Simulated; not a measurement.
# NbRu: the cost of one run

Method: DFT PBE, scalar-relativistic, plane waves, PAW.

## Step 1: The system as given

Symmetry: P4/mmm, No. 123, tetragonal system. The conventional cell has a = 2.874 Å, b = 2.874 Å, c = 3.890 Å, α = 90.00°, β = 90.00°, γ = 90.00°. Nb (site symmetry 4/mmm) is surrounded by 8 Ir at 2.81 Å and 4 Nb at 2.87 Å. Ir (site symmetry 4/mmm) has 8 Nb at 2.81 Å and 4 Ir at 2.87 Å as nearest neighbours.

Structure file:

```cif
data_structure
_symmetry_space_group_name_H-M 'P4/mmm'
_symmetry_Int_Tables_number 123
_cell_length_a 2.8736
_cell_length_b 2.8736
_cell_length_c 3.8897
_cell_angle_alpha 90.000
_cell_angle_beta 90.000
_cell_angle_gamma 90.000
_cell_volume 32.12
loop_
_atom_site_label
_atom_site_type_symbol
_atom_site_symmetry_multiplicity
_atom_site_Wyckoff_symbol
_atom_site_fract_x
_atom_site_fract_y
_atom_site_fract_z
_atom_site_occupancy
Nb1 Nb 1 d 0.50000 0.50000 0.50000 1
Ir1 Ir 1 a 0.00000 0.00000 0.00000 1
```

This cell was relaxed beforehand with the same method: volume 16.06 Å³/atom, gap on the mesh none (metal).

## Step 2: The substitution Ir → Ru

The start of NbRu: fractional positions of relaxed NbIr, cell scaled by 1.011, a guess from tabulated radii.

## Step 3: A first look at the start (NbRu)

The input, input.yaml:

```yaml
crystal:
  lattice:
    - [2.9059244095, 0.0, 0.0]
    - [0.0, 2.9059244095, 0.0]
    - [0.0, 0.0, 3.9334503181]
  atoms:
    - { symbol: Nb, position: [0.5, 0.5, 0.5] }
    - { symbol: Ru, position: [0.0, 0.0, 0.0] }
basis:
  ecutwfc: 420
kpoints:
  mp_grid: { grid: [6, 6, 4] }
hamiltonian:
  xc: pbe
scf:
  occupations: { method: gaussian, width: 0.1 }
output:
  forces: true
  stress: true
  eigenvalues: true
```

**Question.** How long does this run take on 1 thread of an x86-64 CPU, shared host, and how much memory does it need?

About 1.1 s, with a peak of 0.33 GiB.
